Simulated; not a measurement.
# YReF3: from a guess to a relaxed structure, part 2 of 2

The task: take a trial cell of YReF3 to zero force and stress.

DFT PBE, scalar-relativistic, plane waves, PAW. The steps go on from the part before.

**4. Final relaxation**

The end of the coarse run is made exact in the group found at a tolerance of 0.06 Å and reduced to its primitive cell.

input.yaml

```yaml
crystal:
  lattice:
    - [4.5136282021, 0.0, 0.0]
    - [0.0, 4.5136282021, 0.0]
    - [0.0, 0.0, 4.5136282021]
  atoms:
    - { symbol: "Y", position: [0.0, 0.0, 0.0] }
    - { symbol: Re, position: [0.5, 0.5, 0.5], spin: 4.6 }
    - { symbol: F, position: [0.0, 0.5, 0.0] }
    - { symbol: F, position: [0.0, 0.0, 0.5] }
    - { symbol: F, position: [0.5, 0.0, 0.0] }
basis:
  ecutwfc: 420
kpoints:
  mp_grid: { grid: [8, 8, 8] }
hamiltonian:
  xc: pbe
scf:
  occupations: { method: gaussian, width: 0.1 }
output:
  forces: true
  stress: true
  eigenvalues: true
  populations: true
magnetization:
  spin_polarized: true
relax:
  adjacent_minimum: "off"
  f_tol: 0.01
  max_steps: 80
  cell: { stress_tol: 0.05 }
```

Run with:

```console
$ dft run input.yaml --threads 1 --pin off --max-ram 2560MiB --backend cpu --events-out ev --progress --plain --runs-dir out
```

Log:

```text
Warning: RAYON_NUM_THREADS=1 ignored (pool sized by the plan → 1); use --threads N
Engine: dft, x86_64-unknown-linux-gnu
Pseudopotentials: kind: paw
Pseudopotential: Y, paw, valence charge 11, recommended cutoff 420 eV (normal), Y.paw
Pseudopotential: Re, paw, valence charge 15, recommended cutoff 420 eV (normal), Re.paw
Pseudopotential: F, paw, valence charge 7, recommended cutoff 420 eV (normal), F.paw
Functional definition: PBE
  parameter kappa = 0.804
  parameter beta = 0.06672455060314922
  exchange = pbe_x(kappa = kappa, mu = beta*pi^2/3)
  correlation = pbe_c(beta = beta)
Crystal: 5 atoms, lattice volume = 91.955 Å³
Basis set: ecut = 420 eV, 1791 PW (Γ), exchange–correlation on 64×64×64 points (8 copies of the dense FFT grid, shifted against one another)
Bands: 31, of which v1, the nominal top of the filled ones, is band 24 counted from 1 (23 counted from 0)
Symmetry: 48 space group operations
Space group: Pm-3m (ITA 221), of the structure as read, at distance tolerance 4.5e-5 Å
Magnetic group: BNS 221.92 (UNI 1594), of the structure as read, at distance tolerance 4.5e-5 Å
k-points: 35 of 512
Non-local potential: Y, projectors of the file, l = 0: 3, l = 1: 2, l = 2: 2, l = 3: 1
Non-local potential: Re, projectors of the file, l = 0: 3, l = 1: 2, l = 2: 2, l = 3: 1
Non-local potential: F, projectors of the file, l = 0: 2, l = 1: 2, l = 2: 1
PAW form: soft (Blöchl's): semilocal exchange-correlation on the pseudo side does not see the compensation charge
PAW one-centre angular grid: Y, 590 points (default); XC on 64 Gauss nodes
PAW one-centre angular grid: Re, 590 points (default); XC on 64 Gauss nodes
PAW one-centre angular grid: F, 110 points (default); XC on 64 Gauss nodes
Initial density: superposition of atomic densities (chi_scale 0.1, normalization cell, long waves kept (reshape's long-wave potential 0.02 eV rms))
Starting moments: Σ|m| = 4.6 μB on 1 of 5 sites
Initial wavefunctions: pseudopotential atomic-orbital guess
Functional: x = pbe(κ = 0.804, μ = 0.2195149727645171), c = pbe(β = 0.06672455060314922)
SCF iter   1: F=—  HF=-17147.509883 eV  |F-HF|=—  |Δ(HF+E_count)|=         —  Δρ=1.03e-1 (↑8.52e-2 ↓1.03e-1)  dr2=3.48e1  dr2_m=1.51e-1  M=5.000 μB ∫|m|=5.000 μB  β_m=0.30  ethr=3.10e-3  ⟨swp⟩=5.3  Hψ=7658  notcnv=0
Mixer restart at iter 1: flushing history
preconditioner: auto → Kerker (q_TF=auto, 2.440 Å⁻¹)  [metal: Δε(μ)=0.004 eV  Ē_g=9.012 eV  σ=0.100 eV  W_gap=0.02  n_scr=26 (ndim 8)  ℏωp=21.6 eV  f_vac=0.000  D(μ)=6.58/eV (n_scr^D=80)]
spin=Collinear: Kerker preconditioning applied to the charge; magnetization (m = ρ↑ − ρ↓) channel mixes plain (no charge-response kernel on spin).
SCF iter   2: F=—  HF=-17142.953763 eV  |F-HF|=—  |Δ(HF+E_count)|=    4.56e0  Δρ=3.19e-2 (↑3.19e-2 ↓2.95e-2)  dr2=6.54e0  dr2_m=2.96e-2  M=5.000 μB ∫|m|=5.012 μB  β_m=0.37  ethr=3.10e-3  ⟨swp⟩=2.9  Hψ=4714  notcnv=0  defer=82
SCF iter   3: F=—  HF=-17141.943406 eV  |F-HF|=—  |Δ(HF+E_count)|=    1.01e0  Δρ=1.56e-2 (↑1.56e-2 ↓1.36e-2)  dr2=1.77e0  dr2_m=7.82e-3  M=5.000 μB ∫|m|=5.020 μB  β_m=0.58  ethr=3.10e-3  ⟨swp⟩=2.8  Hψ=4537  notcnv=0  defer=80
SCF iter   4: F=—  HF=-17141.382406 eV  |F-HF|=—  |Δ(HF+E_count)|=   5.61e-1  Δρ=7.14e-3 (↑7.14e-3 ↓5.77e-3)  dr2=1.35e-1  dr2_m=4.09e-3  M=5.000 μB ∫|m|=5.024 μB  β_m=0.79  ethr=3.10e-3  ⟨swp⟩=2.2  Hψ=3496  notcnv=0  defer=81
SCF iter   5: F=—  HF=-17141.482713 eV  |F-HF|=—  |Δ(HF+E_count)|=         —  Δρ=2.20e-3 (↑1.72e-3 ↓2.20e-3)  dr2=2.02e-2  dr2_m=1.03e-3  M=5.000 μB ∫|m|=5.020 μB  β_m=0.79  ethr=2.86e-4  ⟨swp⟩=2.0  Hψ=4592  notcnv=0  defer=84
Mixer restart at iter 5: flushing history
SCF iter   6: F=—  HF=-17141.486260 eV  |F-HF|=—  |Δ(HF+E_count)|=   3.55e-3  Δρ=1.55e-3 (↑9.77e-4 ↓1.55e-3)  dr2=8.44e-3  dr2_m=2.66e-4  M=5.000 μB ∫|m|=5.018 μB  β_m=0.89  ethr=4.29e-5  ⟨swp⟩=1.9  Hψ=2600  notcnv=0  defer=84
SCF iter   7: F=—  HF=-17141.489788 eV  |F-HF|=—  |Δ(HF+E_count)|=   3.53e-3  Δρ=1.38e-3 (↑1.38e-3 ↓1.38e-3)  dr2=4.88e-3  dr2_m=2.59e-5  M=5.000 μB ∫|m|=5.015 μB  β_m=0.74  ethr=1.80e-5  ⟨swp⟩=2.2  Hψ=3539  notcnv=0  defer=84
SCF iter   8: F=—  HF=-17141.488975 eV  |F-HF|=—  |Δ(HF+E_count)|=   8.13e-4  Δρ=2.30e-4 (↑1.85e-4 ↓2.30e-4)  dr2=2.16e-4  dr2_m=7.12e-6  M=5.000 μB ∫|m|=5.014 μB  β_m=0.87  ethr=1.04e-5  ⟨swp⟩=2.0  Hψ=2959  notcnv=0  defer=84
SCF iter   9: F=—  HF=-17141.489002 eV  |F-HF|=—  |Δ(HF+E_count)|=   2.74e-5  Δρ=6.86e-5 (↑6.83e-5 ↓6.86e-5)  dr2=1.56e-5  dr2_m=7.60e-7  M=5.000 μB ∫|m|=5.014 μB  β_m=0.93  ethr=4.61e-7  ⟨swp⟩=2.1  Hψ=3722  notcnv=0  defer=84
SCF iter  10: F=—  HF=-17141.488667 eV  |F-HF|=—  |Δ(HF+E_count)|=   3.35e-4  Δρ=2.07e-5 (↑1.53e-5 ↓2.07e-5)  dr2=9.38e-7  dr2_m=7.95e-8  M=5.000 μB ∫|m|=5.014 μB  β_m=0.97  ethr=3.33e-8  ⟨swp⟩=2.0  Hψ=3790  notcnv=0  defer=84
SCF iter  11: F=—  HF=-17141.488668 eV  |F-HF|=—  |Δ(HF+E_count)|=   7.37e-7  Δρ=7.66e-6 (↑2.98e-6 ↓7.66e-6)  dr2=8.49e-8  dr2_m=1.15e-8  M=5.000 μB ∫|m|=5.014 μB  β_m=0.98  ethr=1.99e-9  ⟨swp⟩=2.2  Hψ=3453  notcnv=0  defer=84
iter 12 did not close the SCF: its close was put off until two iterations running show no level that it waits for move by more than its bar (scf_convergence_deferred on its scf_iter line)
SCF iter  12: F=-17141.488668 eV  HF=-17141.488668 eV  |F-HF|=5.76e-9  |Δ(HF+E_count)|=   1.10e-7  Δρ=1.81e-6 (↑8.37e-7 ↓1.81e-6)  dr2=5.14e-9  dr2_m=5.20e-10  M=5.000 μB ∫|m|=5.014 μB  β_m=0.99  ethr=1.81e-10  ⟨swp⟩=7.9  Hψ=8853  notcnv=0
iter 13 did not close the SCF: its close was put off until two iterations running show no level that it waits for move by more than its bar (scf_convergence_deferred on its scf_iter line)
SCF iter  13: F=-17141.488668 eV  HF=-17141.488668 eV  |F-HF|=5.31e-10  |Δ(HF+E_count)|=   8.83e-9  Δρ=4.33e-7 (↑2.76e-7 ↓4.33e-7)  dr2=4.53e-10  dr2_m=2.10e-11  M=5.000 μB ∫|m|=5.014 μB  β_m=1.00  ethr=1.09e-11  ⟨swp⟩=1.7  Hψ=6232  notcnv=0
SCF iter  14: F=-17141.488668 eV  HF=-17141.488668 eV  |F-HF|=3.64e-12  |Δ(HF+E_count)|=  8.29e-10  Δρ=1.29e-7 (↑1.08e-7 ↓1.29e-7)  dr2=4.99e-11  dr2_m=1.77e-12  M=5.000 μB ∫|m|=5.014 μB  ethr=1.00e-12  ⟨swp⟩=1.0  Hψ=5924  notcnv=0
SCF 1 converged in 14 iterations: F = -17141.488668 eV  dr2 = 4.99e-11
relax step   1: F+E_penalty+E_count = -17141.48866814 eV  Δ(F+E_penalty+E_count) = +0.000e0 eV  max|allowed force component| = 1.982e-28 eV/Å  Δτ_max = 0.0000 Å  P = -0.006 GPa  Ω = 91.955 Å³  (14 SCF iters, dr2 threshold 1.00e-7 eV, accepted)
Initial density: handed on by an earlier stage of this run
Starting moments: Σ|m| = 4.6 μB on 1 of 5 sites; this step starts from the density that it was given
Initial wavefunctions: pseudopotential atomic-orbital guess (no wavefunctions were taken with the density)
iter 1 solved again at ethr=2.61e-7 eV; its pass at ethr=3.10e-3 eV (dr2=1.23e-4 eV) is discarded
SCF iter   1: F=—  HF=-17141.488668 eV  |F-HF|=—  |Δ(HF+E_count)|=         —  Δρ=5.83e-7 (↑5.33e-7 ↓5.83e-7)  dr2=5.71e-10  dr2_m=1.78e-11  M=5.000 μB ∫|m|=5.014 μB  β_m=0.65  ethr=2.61e-7  ⟨swp⟩=3.0  Hψ=13219  notcnv=0
eigensolver tolerance schedule: the retry pair's looser diagonalisation over-reported the residual by 214799.97 of it (diagonalisation noise at an unbounded share of the residual, at the tolerance the schedule requests for it); recorded, not acted on — ethr = c·dr2/N_el stays at c = 1.0e-1
preconditioner: auto → Kerker (q_TF=auto, 2.127 Å⁻¹)  [metal: Δε(μ)=0.020 eV  Ē_g=7.531 eV  σ=0.100 eV  W_gap=0.11  n_scr=18 (ndim 8)  ℏωp=19.4 eV  f_vac=0.000  D(μ)=2.07/eV (n_scr^D=18)]
spin=Collinear: Kerker preconditioning applied to the charge; magnetization (m = ρ↑ − ρ↓) channel mixes plain (no charge-response kernel on spin).
SCF iter   2: F=—  HF=-17141.488668 eV  |F-HF|=—  |Δ(HF+E_count)|=   2.21e-7  Δρ=5.09e-7 (↑4.76e-7 ↓5.09e-7)  dr2=5.35e-10  dr2_m=4.60e-12  M=5.000 μB ∫|m|=5.014 μB  β_m=0.33  ethr=1.22e-12  ⟨swp⟩=3.4  Hψ=5482  notcnv=0
SCF iter   3: F=—  HF=-17141.488668 eV  |F-HF|=—  |Δ(HF+E_count)|=  1.13e-10  Δρ=2.30e-7 (↑2.29e-7 ↓2.30e-7)  dr2=1.05e-10  dr2_m=2.04e-12  M=5.000 μB ∫|m|=5.014 μB  β_m=0.47  ethr=1.14e-12  ⟨swp⟩=2.4  Hψ=2591  notcnv=0
SCF iter   4: F=-17141.488668 eV  HF=-17141.488668 eV  |F-HF|=7.28e-12  |Δ(HF+E_count)|=  3.64e-12  Δρ=1.16e-7 (↑1.15e-7 ↓1.16e-7)  dr2=3.52e-11  dr2_m=5.77e-13  M=5.000 μB ∫|m|=5.014 μB  ethr=1.00e-12  ⟨swp⟩=2.4  Hψ=6219  notcnv=0
SCF 2 converged in 4 iterations: F = -17141.488668 eV  dr2 = 3.52e-11
relax step   2: F+E_penalty+E_count = -17141.48866814 eV  Δ(F+E_penalty+E_count) = -1.455e-11 eV  max|allowed force component| = 5.648e-29 eV/Å  Δτ_max = 0.0000 Å  P = -0.006 GPa  Ω = 91.955 Å³  stress off target by 6.38e-3 GPa  SCF on the basis re-selected at this cell (its energy is not comparable with the rows above)  (4 SCF iters)
basis re-selected at this cell: Δ(F+E_penalty+E_count) = -1.455e-11 eV, ΔP = -0.000 GPa vs the last step (what re-selecting the basis moved, of the pressure what is left beyond the Pulay correction that the steps carried, after the strain that the cell walked since its last selection, with what the two solves' SCF thresholds leave and, on support functions, any second-order correction that the steps lacked; it is no measure of the basis error at this ecutwfc). This SCF's stress stands 6.38e-3 GPa from its target on what of the cell is left free (relax.cell.stress_tol is 5.00e-2 GPa) and its largest allowed force component is 5.65e-29 eV/Å (relax.f_tol is 1.00e-2 eV/Å): within both
SCF converged after 4 iterations
Magnetization: 5.0000 μB (26.0000 up, 21.0000 down)
Absolute magnetization: 5.0141 μB (∫|ρ↑−ρ↓|, with the PAW one-centre terms)
Spin contamination: 0.0176 ħ² per cell (⟨S²⟩ above its minimum at these occupations)
Per-site moments (μB) at R_I (Å): [(0.0009472163300876423, 0.9309358166831249), (4.182957391628781, 1.3165420576521485), (0.04161435351351266, 0.9309358166831249), (0.04161435351351297, 0.9309358166831249), (0.04161435351351304, 0.9309358166831249)]
Free energy (F): -17141.488668 eV
Harris-Foulkes:  -17141.488668 eV  (|F-HF|=7.28e-12)
Internal energy: -17141.478341 eV  (E = F + TS)
E sigma→0 (E₀):  -17141.483505 eV
Entropy (-TS):   -0.010327 eV (-2.065 meV/atom)
Fermi energy:    9.033718 eV
--- Per-component energies (eV) ---
  E_band       = -517.077620
  E_kinetic    = 1453.125668
  E_local      = -3783.650615  (includes V_loc(G=0)·N_el)
  E_nonlocal   = 328.036540
  E_hartree    = 1342.750621
  E_xc         = -810.826769
  E_vxc        = -802.310840  (∫ρ·V_xc dr)
  E_paw        = -12088.262988  (= ΣΔE_a)
  E_vpaw       = -397.785477  (= ΣTr[D̂ρ^β])
  E_aug_tail   = 0.006127  (compensation charges beyond the density's cutoff)
  E_ewald      = -3582.656925
  E_smearing   = -0.010327  (= −TS)
  E_closure    = 0.000000  (closes the sum)
  Σ components = -17141.488668   (vs F -17141.488668, Δ=0.00e0)
--- Forces (eV/Å), atoms counted from 1 ---
  atom   1  Y      0.00000000    -0.00000000    -0.00000000
  atom   2  Re     0.00000000     0.00000000     0.00000000
  atom   3  F      0.00000000     0.00000000    -0.00000000
  atom   4  F      0.00000000     0.00000000     0.00000000
  atom   5  F      0.00000000    -0.00000000     0.00000000
  max |Σ_I F_I| component: 2.88e-28 eV/Å
--- Stress (GPa, compression-positive) ---
       -0.006383       0.000000       0.000000
        0.000000      -0.006383       0.000000
        0.000000       0.000000      -0.006383
  P = ⅓ Tr σ = -0.0064 GPa (-0.064 kbar)
--- Band table (eV; the first three rows and the last of 70) ---
  k-point 0 ↑: bands = ["-72.3780", "-35.5032", "-34.5335", "-34.5335", "-34.5335", "-16.3008", "-16.2495", "-16.2495", "-15.5233", "-15.5233", "-15.5233", "2.0624", "2.0624", "2.0624", "2.5869", "2.5869", "2.5869", "2.6405", "2.6405", "2.6405", "5.0779", "6.2489", "6.2489", "6.5183", "6.5183", "6.5183", "10.7717", "10.7717", "10.7717", "12.5400", "12.5400"]
  k-point 1 ↑: bands = ["-72.3780", "-35.5025", "-34.5336", "-34.5335", "-34.5335", "-16.5607", "-16.2816", "-16.2492", "-15.5227", "-15.5227", "-15.1799", "1.9176", "2.0642", "2.0642", "2.4016", "2.5644", "2.5644", "2.6060", "2.6081", "2.6081", "5.3109", "6.3021", "6.3063", "6.5321", "6.5678", "6.5678", "10.7407", "10.8062", "10.8062", "12.5450", "12.5707"]
  k-point 2 ↑: bands = ["-72.3780", "-35.5011", "-34.5340", "-34.5334", "-34.5334", "-16.9522", "-16.2807", "-16.2483", "-15.5211", "-15.5211", "-14.6622", "1.4953", "2.0741", "2.0741", "2.1090", "2.4616", "2.4616", "2.5271", "2.5775", "2.5775", "5.8472", "6.4274", "6.4894", "6.5662", "6.6849", "6.6849", "10.6653", "10.8789", "10.8789", "11.5695", "12.5573"]
  k-point 34 ↓: bands = ["-70.5140", "-35.4900", "-32.0738", "-32.0738", "-32.0738", "-17.2604", "-17.2604", "-17.2604", "-14.0842", "-14.0842", "-14.0842", "0.8795", "0.8795", "0.9412", "1.5608", "1.5608", "1.5608", "3.0962", "3.0962", "3.0962", "9.1647", "9.1647", "9.1647", "9.2948", "9.8778", "9.8778", "11.6131", "11.6131", "11.6131", "14.6686", "14.6686"]
--- Relaxed structure (1 steps of the walk, 1 accepted, 1 SCFs on fresh bases) ---
  F+E_penalty+E_count = -17141.48866814 eV   max|allowed force component| = 5.648e-29 eV/Å   (the final SCF, on the basis selected at the relaxed cell)
  cell:  # Å, volume = 91.9554 Å³
    - [4.5136282021, 0.0, 0.0]
    - [0.0, 4.5136282021, 0.0]
    - [0.0, 0.0, 4.5136282021]
  atoms:
    - { symbol: Y, position: [0.0, 0.0, 0.0] }
    - { symbol: Re, position: [0.49999999999999994, 0.49999999999999994, 0.49999999999999994] }
    - { symbol: F, position: [0.0, 0.49999999999999994, 0.0] }
    - { symbol: F, position: [0.0, 0.0, 0.49999999999999994] }
    - { symbol: F, position: [0.49999999999999994, 0.0, 0.0] }
--- Löwdin populations: 5 sites ---
  site symbol       q [e]    m [muB]
     0      Y      9.6995    -0.0067
     1     Re     14.7128     4.8966
     2      F      7.4875     0.0362
     3      F      7.4875     0.0362
     4      F      7.4875     0.0362
  spilling = 0.002663 (of n_electrons = 47.000000)
```

Wall time 18 s (1 thread of Intel Xeon 6975P-C (Granite Rapids), shared host); peak memory 0.55 GiB.

Step by step:

| step | E - E(step 1) (eV/cell) | largest force component (eV/Å) | pressure (GPa) | volume (Å³) |
| --- | --- | --- | --- | --- |
| 1 | 0.0000 | 0.0000 | -0.01 | 91.96 |
| 2 | 0.0000 | 0.0000 | -0.01 | 91.96 |

Step 1 is the start. Step 2 repeats the geometry before it on a plane-wave basis chosen anew for that cell, so its energy need not be comparable with the rows above.

|  | before | after | change |
| --- | --- | --- | --- |
| a (Å) | 4.514 | 4.514 | 0.0 % |
| b (Å) | 4.514 | 4.514 | 0.0 % |
| c (Å) | 4.514 | 4.514 | 0.0 % |
| volume (Å³/atom) | 18.39 | 18.39 | 0.0 % |
| shortest distance (Å) | 2.257 | 2.257 | 0.0 % |
| space group (0.01 Å) | Pm-3m | Pm-3m | same |

The run keeps the 48 symmetry operations of the start, so it could not have lowered the symmetry.

Site by site:

| atom | moment in the atom's sphere (μB) | Löwdin electrons |
| --- | --- | --- |
| Y1 | 0.00 | 9.70 |
| Re2 | 4.18 | 14.71 |
| F3 | 0.04 | 7.49 |
| F4 | 0.04 | 7.49 |
| F5 | 0.04 | 7.49 |

**5. What came out**

This closing draws on all 2 parts. Changes of volume or cell count from the first structure of part 1.

```
                                                              quantity                                                                      value
                                symmetry at the end (tolerance 0.05 Å)                                                space group Pm-3m (No. 221)
                                                     conventional cell  a = 4.514 Å, b = 4.514 Å, c = 4.514 Å, α = 90.00°, β = 90.00°, γ = 90.00°
                                                                volume                                                              18.39 Å³/atom
energy over the elements (uncorrected; H, N, O, F and Cl as molecules)                                                              -1.59 eV/atom
                                                       gap on the mesh                                                               none (metal)
                                                          total moment                                                               5.00 μB/cell
```

What this shows: The symmetry goes from space group P4mm (No. 99) to space group Pm-3m (No. 221), and the volume per atom grows by 28.0 % from the first guess. It lies below the elements, which doesn't yet make it stable: competing phases were not computed in this session. No finished test with a distortion of lower symmetry is shown, so the end may be a saddle point. Spin-orbit coupling is left out for Re. Other magnetic orders were not searched.
